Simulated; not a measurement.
# CaZn2P2: which structure is lowest, part 3 of 4

Aim: relax 2 candidate structures of CaZn2P2 by the same steps and rank them by energy.

DFT PBE, scalar-relativistic, plane waves, PAW. Earlier steps stand in the parts before.

**7. Rough relaxation on the coarse mesh (candidate B)**

A COD entry behind a cell of this session may itself be a prediction, so a difference from it is no test against experiment.

input.yaml reads:

```yaml
crystal:
  lattice:
    - [-2.1483795037, 2.1483795037, 5.211719729]
    - [2.1483795037, -2.1483795037, 5.211719729]
    - [2.1483795037, 2.1483795037, -5.211719729]
  atoms:
    - { symbol: Ca, position: [0.0, 0.0, 0.0] }
    - { symbol: Zn, position: [0.3711, 0.3711, 0.0] }
    - { symbol: Zn, position: [0.6289, 0.6289, 0.0] }
    - { symbol: P, position: [0.25, 0.75, 0.5] }
    - { symbol: P, position: [0.75, 0.25, 0.5] }
basis:
  ecutwfc: 420
kpoints:
  mp_grid: { grid: [6, 6, 6] }
hamiltonian:
  xc: pbe
scf:
  occupations: { method: gaussian, width: 0.1 }
  lower_state_search: "off"
output:
  forces: true
  stress: true
  eigenvalues: true
relax:
  adjacent_minimum: "off"
  f_tol: 0.04
  max_steps: 70
  cell: { stress_tol: 0.4 }
```

The run is started by

```
> dft run input.yaml --threads 1 --pin off --max-ram 2560MiB --backend cpu --events-out ev --progress --plain --runs-dir out
```

The program printed:

```text
Warning: RAYON_NUM_THREADS=1 ignored (pool sized by the plan → 1); use --threads N
Engine: dft, aarch64-unknown-linux-gnu
Pseudopotentials: kind: paw
Pseudopotential: Ca, paw, valence charge 10, recommended cutoff 420 eV (normal), Ca.paw
Pseudopotential: Zn, paw, valence charge 12, recommended cutoff 420 eV (normal), Zn.paw
Pseudopotential: P, paw, valence charge 5, recommended cutoff 420 eV (normal), P.paw
Functional definition: PBE
  parameter kappa = 0.804
  parameter beta = 0.06672455060314922
  exchange = pbe_x(kappa = kappa, mu = beta*pi^2/3)
  correlation = pbe_c(beta = beta)
Crystal: 5 atoms, lattice volume = 96.219 Å³
Basis set: ecut = 420 eV, 1897 PW (Γ), exchange–correlation on 90×90×90 points (8 copies of the dense FFT grid, shifted against one another)
Bands: 27, of which v1, the nominal top of the filled ones, is band 22 counted from 1 (21 counted from 0)
Symmetry: 16 space group operations
Space group: I4/mmm (ITA 139), of the structure as read, at distance tolerance 4.6e-5 Å
k-points: 30 of 216
Non-local potential: Ca, projectors of the file, l = 0: 3, l = 1: 2, l = 2: 2
Non-local potential: Zn, projectors of the file, l = 0: 2, l = 1: 2, l = 2: 3, l = 3: 1
Non-local potential: P, projectors of the file, l = 0: 2, l = 1: 2, l = 2: 2
PAW form: soft (Blöchl's): semilocal exchange-correlation on the pseudo side does not see the compensation charge
PAW one-centre angular grid: Ca, 110 points (default); XC on 64 Gauss nodes
PAW one-centre angular grid: Zn, 590 points (default); XC on 64 Gauss nodes
PAW one-centre angular grid: P, 110 points (default); XC on 64 Gauss nodes
Initial density: superposition of atomic densities (neutral atoms: chi_scale 0, normalization atom), corrected by the library's trained network
Initial wavefunctions: pseudopotential atomic-orbital guess
Functional: x = pbe(κ = 0.804, μ = 0.2195149727645171), c = pbe(β = 0.06672455060314922)
SCF iter   1: F=—  HF=-9967.689925 eV  |F-HF|=—  |Δ(HF+E_count)|=         —  Δρ=1.95e-3  dr2=8.90e-3  ethr=1.77e-3  ⟨swp⟩=8.1  Hψ=4308  notcnv=0
preconditioner: auto → Kerker (q_TF=auto, 2.395 Å⁻¹)  [metal: Δε(μ)=0.049 eV  Ē_g=10.754 eV  σ=0.100 eV  W_gap=0.27  n_scr=30 (ndim 8)  ℏωp=24.5 eV  f_vac=0.000  D(μ)=1.74/eV (n_scr^D=10)]
SCF iter   2: F=—  HF=-9967.688693 eV  |F-HF|=—  |Δ(HF+E_count)|=   1.23e-3  Δρ=1.07e-3  dr2=2.89e-3  ethr=2.02e-5  ⟨swp⟩=2.0  Hψ=1408  notcnv=0  defer=7
SCF iter   3: F=—  HF=-9967.688298 eV  |F-HF|=—  |Δ(HF+E_count)|=   3.94e-4  Δρ=4.49e-4  dr2=2.31e-4  ethr=6.56e-6  ⟨swp⟩=2.5  Hψ=1225  notcnv=0  defer=7
SCF iter   4: F=—  HF=-9967.688253 eV  |F-HF|=—  |Δ(HF+E_count)|=   4.58e-5  Δρ=3.30e-4  dr2=8.33e-5  ethr=5.24e-7  ⟨swp⟩=2.0  Hψ=1294  notcnv=0  defer=7
SCF iter   5: F=—  HF=-9967.688250 eV  |F-HF|=—  |Δ(HF+E_count)|=   2.10e-6  Δρ=8.26e-5  dr2=8.29e-6  ethr=1.89e-7  ⟨swp⟩=2.0  Hψ=1280  notcnv=0  defer=7
SCF iter   6: F=—  HF=-9967.688250 eV  |F-HF|=—  |Δ(HF+E_count)|=   2.69e-7  Δρ=1.51e-5  dr2=3.29e-7  ethr=1.88e-8  ⟨swp⟩=2.3  Hψ=1125  notcnv=0  defer=7
SCF iter   7: F=-9967.688250 eV  HF=-9967.688250 eV  |F-HF|=6.83e-9  |Δ(HF+E_count)|=   3.94e-8  Δρ=6.31e-6  dr2=3.62e-8  ethr=2.27e-10  ⟨swp⟩=9.3  Hψ=4271  notcnv=0
SCF 1 converged in 7 iterations: F = -9967.688250 eV  dr2 = 3.62e-8
relax step   1: F+E_penalty+E_count = -9967.68825026 eV  Δ(F+E_penalty+E_count) = +0.000e0 eV  max|allowed force component| = 7.003e-1 eV/Å  Δτ_max = 0.0000 Å  P = -0.706 GPa  Ω = 96.219 Å³  (7 SCF iters, dr2 threshold 1.00e-7 eV, accepted)
Crystal: 5 atoms, lattice volume = 94.029 Å³
Basis set: ecut = 420 eV, 1833 PW (Γ), exchange–correlation on 90×90×90 points (8 copies of the dense FFT grid, shifted against one another)
Initial density: handed on by an earlier stage of this run
Initial wavefunctions: those handed on with the density
iter 1 solved again at ethr=2.53e-5 eV; its pass at ethr=3.10e-3 eV (dr2=1.12e-2 eV) is discarded
SCF iter   1: F=—  HF=-9967.904065 eV  |F-HF|=—  |Δ(HF+E_count)|=         —  Δρ=3.28e-3  dr2=1.15e-2  ethr=2.53e-5  ⟨swp⟩=2.1  Hψ=6122  notcnv=0
preconditioner: auto → Kerker (q_TF=auto, 2.404 Å⁻¹)  [metal: Δε(μ)=0.063 eV  Ē_g=10.761 eV  σ=0.100 eV  W_gap=0.32  n_scr=30 (ndim 8)  ℏωp=24.8 eV  f_vac=0.000  D(μ)=1.78/eV (n_scr^D=10)]
SCF iter   2: F=—  HF=-9967.902227 eV  |F-HF|=—  |Δ(HF+E_count)|=   1.84e-3  Δρ=1.65e-3  dr2=3.59e-3  ethr=2.53e-5  ⟨swp⟩=2.0  Hψ=1183  notcnv=0
SCF iter   3: F=—  HF=-9967.901704 eV  |F-HF|=—  |Δ(HF+E_count)|=   5.22e-4  Δρ=1.20e-3  dr2=1.62e-3  ethr=8.15e-6  ⟨swp⟩=2.0  Hψ=1308  notcnv=0
SCF iter   4: F=—  HF=-9967.901234 eV  |F-HF|=—  |Δ(HF+E_count)|=   4.70e-4  Δρ=3.48e-4  dr2=1.00e-4  ethr=3.69e-6  ⟨swp⟩=2.0  Hψ=1310  notcnv=0
SCF iter   5: F=—  HF=-9967.901286 eV  |F-HF|=—  |Δ(HF+E_count)|=   5.22e-5  Δρ=6.95e-5  dr2=7.91e-6  ethr=2.28e-7  ⟨swp⟩=2.0  Hψ=1416  notcnv=0
SCF iter   6: F=—  HF=-9967.901287 eV  |F-HF|=—  |Δ(HF+E_count)|=   4.70e-7  Δρ=3.10e-5  dr2=8.00e-7  ethr=1.80e-8  ⟨swp⟩=2.0  Hψ=1466  notcnv=0
SCF iter   7: F=-9967.901287 eV  HF=-9967.901287 eV  |F-HF|=5.91e-8  |Δ(HF+E_count)|=   1.38e-7  Δρ=1.03e-5  dr2=1.61e-7  ethr=1.14e-9  ⟨swp⟩=7.9  Hψ=4415  notcnv=0
SCF 2 converged in 7 iterations: F = -9967.901287 eV  dr2 = 1.61e-7
relax step   2: F+E_penalty+E_count = -9967.90128688 eV  Δ(F+E_penalty+E_count) = -2.130e-1 eV  max|allowed force component| = 1.010e-1 eV/Å  Δτ_max = 0.0445 Å  P = -0.103 GPa  Ω = 94.029 Å³  energy of the carried Pulay correction = +6.810e-4 eV  (7 SCF iters, dr2 threshold 5.00e-7 eV, accepted)
Crystal: 5 atoms, lattice volume = 93.405 Å³
Basis set: ecut = 420 eV, 1847 PW (Γ), exchange–correlation on 90×90×90 points (8 copies of the dense FFT grid, shifted against one another)
iter 1 solved again at ethr=5.20e-5 eV; its pass at ethr=3.10e-3 eV (dr2=2.29e-2 eV) is discarded
SCF iter   1: F=—  HF=-9967.983327 eV  |F-HF|=—  |Δ(HF+E_count)|=         —  Δρ=3.55e-3  dr2=2.30e-2  ethr=5.20e-5  ⟨swp⟩=2.3  Hψ=6631  notcnv=0
preconditioner: auto → Kerker (q_TF=auto, 2.407 Å⁻¹)  [metal: Δε(μ)=0.059 eV  Ē_g=10.822 eV  σ=0.100 eV  W_gap=0.30  n_scr=22 (ndim 8)  ℏωp=24.9 eV  f_vac=0.000  D(μ)=2.38/eV (n_scr^D=14)]
SCF iter   2: F=—  HF=-9967.980130 eV  |F-HF|=—  |Δ(HF+E_count)|=   3.20e-3  Δρ=2.31e-3  dr2=1.06e-2  ethr=5.20e-5  ⟨swp⟩=1.4  Hψ=943  notcnv=0
SCF iter   3: F=—  HF=-9967.978430 eV  |F-HF|=—  |Δ(HF+E_count)|=   1.70e-3  Δρ=1.08e-3  dr2=7.32e-4  ethr=2.41e-5  ⟨swp⟩=2.0  Hψ=1293  notcnv=0
SCF iter   4: F=—  HF=-9967.978073 eV  |F-HF|=—  |Δ(HF+E_count)|=   3.57e-4  Δρ=5.96e-4  dr2=2.80e-4  ethr=1.66e-6  ⟨swp⟩=3.0  Hψ=1780  notcnv=0
SCF iter   5: F=—  HF=-9967.978097 eV  |F-HF|=—  |Δ(HF+E_count)|=   2.42e-5  Δρ=1.90e-4  dr2=6.81e-5  ethr=6.37e-7  ⟨swp⟩=2.2  Hψ=1538  notcnv=0
SCF iter   6: F=—  HF=-9967.978089 eV  |F-HF|=—  |Δ(HF+E_count)|=   8.01e-6  Δρ=1.17e-4  dr2=2.00e-5  ethr=1.55e-7  ⟨swp⟩=2.6  Hψ=1329  notcnv=0
SCF iter   7: F=—  HF=-9967.978086 eV  |F-HF|=—  |Δ(HF+E_count)|=   3.09e-6  Δρ=3.68e-5  dr2=1.90e-6  ethr=4.55e-8  ⟨swp⟩=2.6  Hψ=1460  notcnv=0
SCF iter   8: F=-9967.978086 eV  HF=-9967.978086 eV  |F-HF|=9.14e-9  |Δ(HF+E_count)|=   4.24e-7  Δρ=6.14e-6  dr2=6.03e-8  ethr=1.14e-9  ⟨swp⟩=8.8  Hψ=4925  notcnv=0
SCF 3 converged in 8 iterations: F = -9967.978086 eV  dr2 = 6.03e-8
relax step   3: F+E_penalty+E_count = -9967.97808589 eV  Δ(F+E_penalty+E_count) = -7.680e-2 eV  max|allowed force component| = 4.438e-1 eV/Å  Δτ_max = 0.0150 Å  P = +0.222 GPa  Ω = 93.405 Å³  energy of the carried Pulay correction = +8.775e-4 eV  (8 SCF iters, dr2 threshold 5.00e-7 eV, accepted)
Crystal: 5 atoms, lattice volume = 94.734 Å³
iter 1 solved again at ethr=5.15e-5 eV; its pass at ethr=3.10e-3 eV (dr2=2.27e-2 eV) is discarded
SCF iter   1: F=—  HF=-9968.004963 eV  |F-HF|=—  |Δ(HF+E_count)|=         —  Δρ=4.20e-3  dr2=2.24e-2  ethr=5.15e-5  ⟨swp⟩=2.0  Hψ=6661  notcnv=0
preconditioner: auto → Kerker (q_TF=auto, 2.401 Å⁻¹)  [metal: Δε(μ)=0.073 eV  Ē_g=10.853 eV  σ=0.100 eV  W_gap=0.39  n_scr=22 (ndim 8)  ℏωp=24.7 eV  f_vac=0.000  D(μ)=1.61/eV (n_scr^D=10)]
SCF iter   2: F=—  HF=-9968.002688 eV  |F-HF|=—  |Δ(HF+E_count)|=   2.27e-3  Δρ=2.67e-3  dr2=1.15e-2  ethr=5.09e-5  ⟨swp⟩=1.0  Hψ=810  notcnv=0
SCF iter   3: F=—  HF=-9968.001179 eV  |F-HF|=—  |Δ(HF+E_count)|=   1.51e-3  Δρ=8.01e-4  dr2=4.82e-4  ethr=2.61e-5  ⟨swp⟩=2.0  Hψ=1323  notcnv=0
SCF iter   4: F=—  HF=-9968.001005 eV  |F-HF|=—  |Δ(HF+E_count)|=   1.74e-4  Δρ=6.78e-4  dr2=2.75e-4  ethr=1.10e-6  ⟨swp⟩=3.0  Hψ=1779  notcnv=0
SCF iter   5: F=—  HF=-9968.000992 eV  |F-HF|=—  |Δ(HF+E_count)|=   1.35e-5  Δρ=2.31e-4  dr2=6.70e-5  ethr=6.25e-7  ⟨swp⟩=3.8  Hψ=1731  notcnv=0
SCF iter   6: F=—  HF=-9968.000985 eV  |F-HF|=—  |Δ(HF+E_count)|=   6.55e-6  Δρ=1.56e-4  dr2=2.56e-5  ethr=1.52e-7  ⟨swp⟩=2.4  Hψ=1426  notcnv=0
SCF iter   7: F=—  HF=-9968.000980 eV  |F-HF|=—  |Δ(HF+E_count)|=   5.04e-6  Δρ=4.88e-5  dr2=2.78e-6  ethr=5.81e-8  ⟨swp⟩=2.2  Hψ=1353  notcnv=0
SCF iter   8: F=-9968.000979 eV  HF=-9968.000979 eV  |F-HF|=6.49e-8  |Δ(HF+E_count)|=   6.56e-7  Δρ=7.65e-6  dr2=1.39e-7  ethr=1.14e-9  ⟨swp⟩=7.1  Hψ=5719  notcnv=0
the search or the solves at the SCF's close seem to have found levels that the self-consistency loop had missed (the run counts 1). By its estimate they hold under 1e-12 electrons; where the run keeps them, the occupations were computed again with them
SCF 4 converged in 8 iterations: F = -9968.000979 eV  dr2 = 1.39e-7
relax step   4: F+E_penalty+E_count = -9968.00097939 eV  Δ(F+E_penalty+E_count) = -2.289e-2 eV  max|allowed force component| = 1.983e-2 eV/Å  Δτ_max = 0.0984 Å  P = -0.755 GPa  Ω = 94.734 Å³  energy of the carried Pulay correction = +4.599e-4 eV  (8 SCF iters, dr2 threshold 5.00e-7 eV, accepted)
Crystal: 5 atoms, lattice volume = 93.113 Å³
Basis set: ecut = 420 eV, 1831 PW (Γ), exchange–correlation on 90×90×90 points (8 copies of the dense FFT grid, shifted against one another)
iter 1 solved again at ethr=6.03e-6 eV; its pass at ethr=3.10e-3 eV (dr2=2.65e-3 eV) is discarded
SCF iter   1: F=—  HF=-9968.017516 eV  |F-HF|=—  |Δ(HF+E_count)|=         —  Δρ=2.04e-3  dr2=3.26e-3  ethr=6.03e-6  ⟨swp⟩=3.0  Hψ=6804  notcnv=0
preconditioner: auto → Kerker (q_TF=auto, 2.408 Å⁻¹)  [metal: Δε(μ)=0.026 eV  Ē_g=10.883 eV  σ=0.100 eV  W_gap=0.15  n_scr=22 (ndim 8)  ℏωp=24.9 eV  f_vac=0.000  D(μ)=1.54/eV (n_scr^D=10)]
SCF iter   2: F=—  HF=-9968.017025 eV  |F-HF|=—  |Δ(HF+E_count)|=   4.91e-4  Δρ=9.19e-4  dr2=7.51e-4  ethr=6.03e-6  ⟨swp⟩=2.8  Hψ=1611  notcnv=0
SCF iter   3: F=—  HF=-9968.016900 eV  |F-HF|=—  |Δ(HF+E_count)|=   1.25e-4  Δρ=6.67e-4  dr2=4.18e-4  ethr=1.71e-6  ⟨swp⟩=2.8  Hψ=1635  notcnv=0
SCF iter   4: F=—  HF=-9968.016874 eV  |F-HF|=—  |Δ(HF+E_count)|=   2.67e-5  Δρ=1.98e-4  dr2=3.80e-5  ethr=9.50e-7  ⟨swp⟩=2.3  Hψ=1431  notcnv=0
SCF iter   5: F=—  HF=-9968.016875 eV  |F-HF|=—  |Δ(HF+E_count)|=   1.78e-6  Δρ=3.29e-5  dr2=1.70e-6  ethr=8.63e-8  ⟨swp⟩=2.3  Hψ=1440  notcnv=0
SCF iter   6: F=-9968.016876 eV  HF=-9968.016876 eV  |F-HF|=5.06e-8  |Δ(HF+E_count)|=   5.15e-7  Δρ=2.38e-5  dr2=4.24e-7  ethr=1.14e-9  ⟨swp⟩=8.9  Hψ=4974  notcnv=0
SCF 5 converged in 6 iterations: F = -9968.016876 eV  dr2 = 4.24e-7
relax step   5: F+E_penalty+E_count = -9968.01687590 eV  Δ(F+E_penalty+E_count) = -1.590e-2 eV  max|allowed force component| = 3.314e-3 eV/Å  Δτ_max = 0.0192 Å  P = +0.577 GPa  Ω = 93.113 Å³  energy of the carried Pulay correction = +9.702e-4 eV  (6 SCF iters, dr2 threshold 5.00e-7 eV, accepted)
Crystal: 5 atoms, lattice volume = 93.780 Å³
iter 1 solved again at ethr=1.73e-6 eV; its pass at ethr=3.10e-3 eV (dr2=7.63e-4 eV) is discarded
SCF iter   1: F=—  HF=-9968.019049 eV  |F-HF|=—  |Δ(HF+E_count)|=         —  Δρ=7.58e-4  dr2=4.60e-4  ethr=1.73e-6  ⟨swp⟩=3.0  Hψ=6010  notcnv=0
preconditioner: auto → Kerker (q_TF=auto, 2.405 Å⁻¹)  [metal: Δε(μ)=0.022 eV  Ē_g=10.897 eV  σ=0.100 eV  W_gap=0.12  n_scr=22 (ndim 8)  ℏωp=24.9 eV  f_vac=0.000  D(μ)=1.44/eV (n_scr^D=10)]
SCF iter   2: F=—  HF=-9968.018998 eV  |F-HF|=—  |Δ(HF+E_count)|=   5.08e-5  Δρ=3.01e-4  dr2=8.52e-5  ethr=1.05e-6  ⟨swp⟩=3.0  Hψ=1698  notcnv=0
SCF iter   3: F=—  HF=-9968.018975 eV  |F-HF|=—  |Δ(HF+E_count)|=   2.29e-5  Δρ=2.36e-4  dr2=5.84e-5  ethr=1.94e-7  ⟨swp⟩=2.8  Hψ=1694  notcnv=0
SCF iter   4: F=—  HF=-9968.018965 eV  |F-HF|=—  |Δ(HF+E_count)|=   1.04e-5  Δρ=7.25e-5  dr2=5.13e-6  ethr=1.33e-7  ⟨swp⟩=2.1  Hψ=1305  notcnv=0
SCF iter   5: F=—  HF=-9968.018965 eV  |F-HF|=—  |Δ(HF+E_count)|=   1.15e-7  Δρ=1.55e-5  dr2=3.33e-7  ethr=1.14e-9  ⟨swp⟩=7.5  Hψ=5760  notcnv=0
SCF iter   6: F=-9968.018965 eV  HF=-9968.018965 eV  |F-HF|=2.00e-8  |Δ(HF+E_count)|=   1.74e-8  Δρ=9.25e-6  dr2=7.78e-8  ethr=7.58e-10  ⟨swp⟩=6.0  Hψ=3690  notcnv=0
SCF 6 converged in 6 iterations: F = -9968.018965 eV  dr2 = 7.78e-8
relax step   6: F+E_penalty+E_count = -9968.01896510 eV  Δ(F+E_penalty+E_count) = -2.089e-3 eV  max|allowed force component| = 1.624e-2 eV/Å  Δτ_max = 0.0077 Å  P = +0.043 GPa  Ω = 93.780 Å³  energy of the carried Pulay correction = +7.593e-4 eV  (6 SCF iters, dr2 threshold 5.00e-7 eV, accepted)
Basis set: ecut = 420 eV, 1847 PW (Γ), exchange–correlation on 80×80×80 points (8 copies of the dense FFT grid, shifted against one another)
Initial wavefunctions: pseudopotential atomic-orbital guess (no wavefunctions were taken with the density)
iter 1 solved again at ethr=1.20e-7 eV; its pass at ethr=3.10e-3 eV (dr2=5.28e-5 eV) is discarded
SCF iter   1: F=—  HF=-9968.018357 eV  |F-HF|=—  |Δ(HF+E_count)|=         —  Δρ=5.76e-4  dr2=9.65e-6  ethr=1.20e-7  ⟨swp⟩=4.0  Hψ=6692  notcnv=0
preconditioner: auto → Kerker (q_TF=auto, 2.405 Å⁻¹)  [metal: Δε(μ)=0.024 eV  Ē_g=10.886 eV  σ=0.100 eV  W_gap=0.13  n_scr=22 (ndim 8)  ℏωp=24.9 eV  f_vac=0.000  D(μ)=1.43/eV (n_scr^D=10)]
SCF iter   2: F=—  HF=-9968.019700 eV  |F-HF|=—  |Δ(HF+E_count)|=   1.34e-3  Δρ=3.04e-4  dr2=5.86e-6  ethr=2.19e-8  ⟨swp⟩=2.0  Hψ=1304  notcnv=0
SCF iter   3: F=—  HF=-9968.020096 eV  |F-HF|=—  |Δ(HF+E_count)|=   3.96e-4  Δρ=1.10e-4  dr2=3.89e-7  ethr=1.33e-8  ⟨swp⟩=2.0  Hψ=1172  notcnv=0
SCF iter   4: F=—  HF=-9968.020163 eV  |F-HF|=—  |Δ(HF+E_count)|=   6.63e-5  Δρ=5.44e-6  dr2=1.11e-8  ethr=8.84e-10  ⟨swp⟩=2.0  Hψ=1370  notcnv=0
SCF iter   5: F=—  HF=-9968.020163 eV  |F-HF|=—  |Δ(HF+E_count)|=   1.00e-7  Δρ=2.75e-6  dr2=3.86e-9  ethr=7.27e-12  ⟨swp⟩=7.1  Hψ=3839  notcnv=0
SCF iter   6: F=-9968.020163 eV  HF=-9968.020163 eV  |F-HF|=5.71e-10  |Δ(HF+E_count)|=   8.53e-9  Δρ=6.72e-7  dr2=5.65e-10  ethr=7.27e-12  ⟨swp⟩=4.0  Hψ=2774  notcnv=0
SCF 7 converged in 6 iterations: F = -9968.020163 eV  dr2 = 5.65e-10
relax step   7: F+E_penalty+E_count = -9968.02016269 eV  Δ(F+E_penalty+E_count) = -1.198e-3 eV  max|allowed force component| = 1.452e-2 eV/Å  Δτ_max = 0.0000 Å  P = +0.064 GPa  Ω = 93.780 Å³  stress off target by 1.30e-1 GPa  SCF on the basis re-selected at this cell (its energy is not comparable with the rows above)  (6 SCF iters)
basis re-selected at this cell: Δ(F+E_penalty+E_count) = -1.198e-3 eV, ΔP = +0.021 GPa vs the last step (what re-selecting the basis moved, of the pressure what is left beyond the Pulay correction that the steps carried, after the strain that the cell walked since its last selection, with what the two solves' SCF thresholds leave and, on support functions, any second-order correction that the steps lacked; it is no measure of the basis error at this ecutwfc). The dense FFT grid was sized anew with the basis: this SCF ran on 40×40×40 points, the steps before it on 45×45×45, so part of this shift can come from that change (see relax.cell in the input reference). This SCF's stress stands 1.30e-1 GPa from its target on what of the cell is left free (relax.cell.stress_tol is 4.00e-1 GPa) and its largest allowed force component is 1.45e-2 eV/Å (relax.f_tol is 4.00e-2 eV/Å): within both
SCF converged after 6 iterations
Free energy (F): -9968.020163 eV
Harris-Foulkes:  -9968.020163 eV  (|F-HF|=5.71e-10)
Internal energy: -9968.012986 eV  (E = F + TS)
E sigma→0 (E₀):  -9968.016575 eV
Entropy (-TS):   -0.007176 eV (-1.435 meV/atom)
Fermi energy:    8.943583 eV
--- Per-component energies (eV) ---
  E_band       = -46.890948
  E_kinetic    = 679.160434
  E_local      = -4458.166173  (includes V_loc(G=0)·N_el)
  E_nonlocal   = 1351.193120
  E_hartree    = 1819.928247
  E_xc         = -536.206007
  E_vxc        = -398.798374  (∫ρ·V_xc dr)
  E_paw        = -5644.926072  (= ΣΔE_a)
  E_vpaw       = -860.134972  (= ΣTr[D̂ρ^β])
  E_aug_tail   = -0.000730  (compensation charges beyond the density's cutoff)
  E_ewald      = -3178.995805
  E_smearing   = -0.007176  (= −TS)
  E_closure    = -0.000000  (closes the sum)
  Σ components = -9968.020163   (vs F -9968.020163, Δ=0.00e0)
--- Forces (eV/Å), atoms counted from 1 ---
  atom   1  Ca     0.00000000     0.00000000    -0.00000000
  atom   2  Zn     0.00000000    -0.00000000     0.01452316
  atom   3  Zn     0.00000000    -0.00000000    -0.01452316
  atom   4  P      0.00000000    -0.00000000     0.00000000
  atom   5  P     -0.00000000    -0.00000000     0.00000000
  max |Σ_I F_I| component: 1.39e-17 eV/Å
--- Stress (GPa, compression-positive) ---
        0.030814       0.000000      -0.000000
        0.000000       0.030814       0.000000
       -0.000000       0.000000       0.130301
  P = ⅓ Tr σ = 0.0640 GPa (0.640 kbar)
--- Band table (eV; the first three rows and the last of 30) ---
  k-point 0: bands = ["-32.4313", "-13.4411", "-13.4351", "-13.4351", "-3.4700", "-0.3531", "1.3761", "1.5031", "1.5483", "1.5483", "1.5681", "1.5681", "1.6774", "1.7574", "1.8672", "2.8963", "5.1042", "5.1042", "5.3844", "6.1871", "7.5256", "8.8604", "8.8604", "9.0045", "11.5542", "11.5542", "11.5590"]
  k-point 1: bands = ["-32.4310", "-13.4407", "-13.4407", "-13.4393", "-3.1330", "-0.7055", "1.3667", "1.4937", "1.5025", "1.5507", "1.5857", "1.6050", "1.6990", "1.8156", "1.8819", "2.5843", "4.1534", "5.8488", "5.9728", "6.3598", "6.7546", "7.2208", "9.5990", "10.0644", "10.4383", "12.0127", "12.1276"]
  k-point 2: bands = ["-32.4303", "-13.4509", "-13.4477", "-13.4400", "-2.2390", "-1.2731", "1.3109", "1.4542", "1.5229", "1.5364", "1.6128", "1.6492", "1.7254", "1.8972", "1.9428", "2.3222", "3.3035", "3.5776", "5.9396", "6.3726", "6.9267", "8.9219", "10.3698", "10.3756", "11.8336", "12.6999", "12.8360"]
  k-point 29: bands = ["-32.4312", "-13.4535", "-13.4363", "-13.4363", "-3.1169", "-0.5159", "1.2569", "1.3334", "1.3334", "1.6241", "1.7569", "1.7911", "1.8941", "1.8941", "2.0890", "2.3787", "2.8556", "4.8070", "4.8070", "8.0642", "8.9953", "9.2782", "9.2782", "11.2015", "11.2015", "11.3961", "11.5134"]
--- Relaxed structure (6 steps of the walk, 6 accepted, 1 SCFs on fresh bases) ---
  F+E_penalty+E_count = -9968.02016269 eV   max|allowed force component| = 1.452e-2 eV/Å   (the final SCF, on the basis selected at the relaxed cell)
  cell:  # Å, volume = 93.7797 Å³
    - [-2.263743492478366, 2.263743492478366, 4.575036129921476]
    - [2.263743492478366, -2.263743492478366, 4.575036129921476]
    - [2.263743492478366, 2.263743492478366, -4.575036129921476]
  atoms:
    - { symbol: Ca, position: [-1.1316916728085141e-18, -1.1316916728085128e-18, 1.3535100686181976e-33] }
    - { symbol: Zn, position: [0.36560066039705136, 0.36560066039705136, -2.012038856644235e-34] }
    - { symbol: Zn, position: [0.6343993396029488, 0.6343993396029488, 6.396630700232159e-34] }
    - { symbol: P, position: [0.25, 0.75, 0.5] }
    - { symbol: P, position: [0.75, 0.25, 0.5] }
```

Wall time 50 s (1 thread of Arm Neoverse V1, shared host); peak memory 0.44 GiB.

Relaxation path:

```
step  E - E(step 1) (eV/cell)  largest force component (eV/Å)  pressure (GPa)  volume (Å³)
   1                   0.0000                          0.7003           -0.71        96.22
   2                  -0.2130                          0.1010           -0.10        94.03
   3                  -0.2898                          0.4438            0.22        93.41
   4                  -0.3127                          0.0198           -0.75        94.73
   5                  -0.3286                          0.0033            0.58        93.11
   6                  -0.3307                          0.0162            0.04        93.78
   7                  -0.3319                          0.0145            0.06        93.78
```

Step 1 is the start. Step 7 repeats the geometry before it on a plane-wave basis chosen anew for that cell, so its energy need not be comparable with the rows above.

Lengths and angles in the start's conventional setting:

|  | before | after | change |
| --- | --- | --- | --- |
| a (Å) | 4.297 | 4.527 | +5.4 % |
| b (Å) | 4.297 | 4.527 | +5.4 % |
| c (Å) | 10.423 | 9.150 | -12.2 % |
| volume (Å³/atom) | 19.24 | 18.76 | -2.5 % |
| shortest distance (Å) | 2.492 | 2.460 | -1.3 % |
| space group (0.01 Å) | I4/mmm | I4/mmm | same |

Forces and stress were held to the start's 16 operations: a distortion of lower symmetry was not tested.

(Part 3 of 4 ends here.)
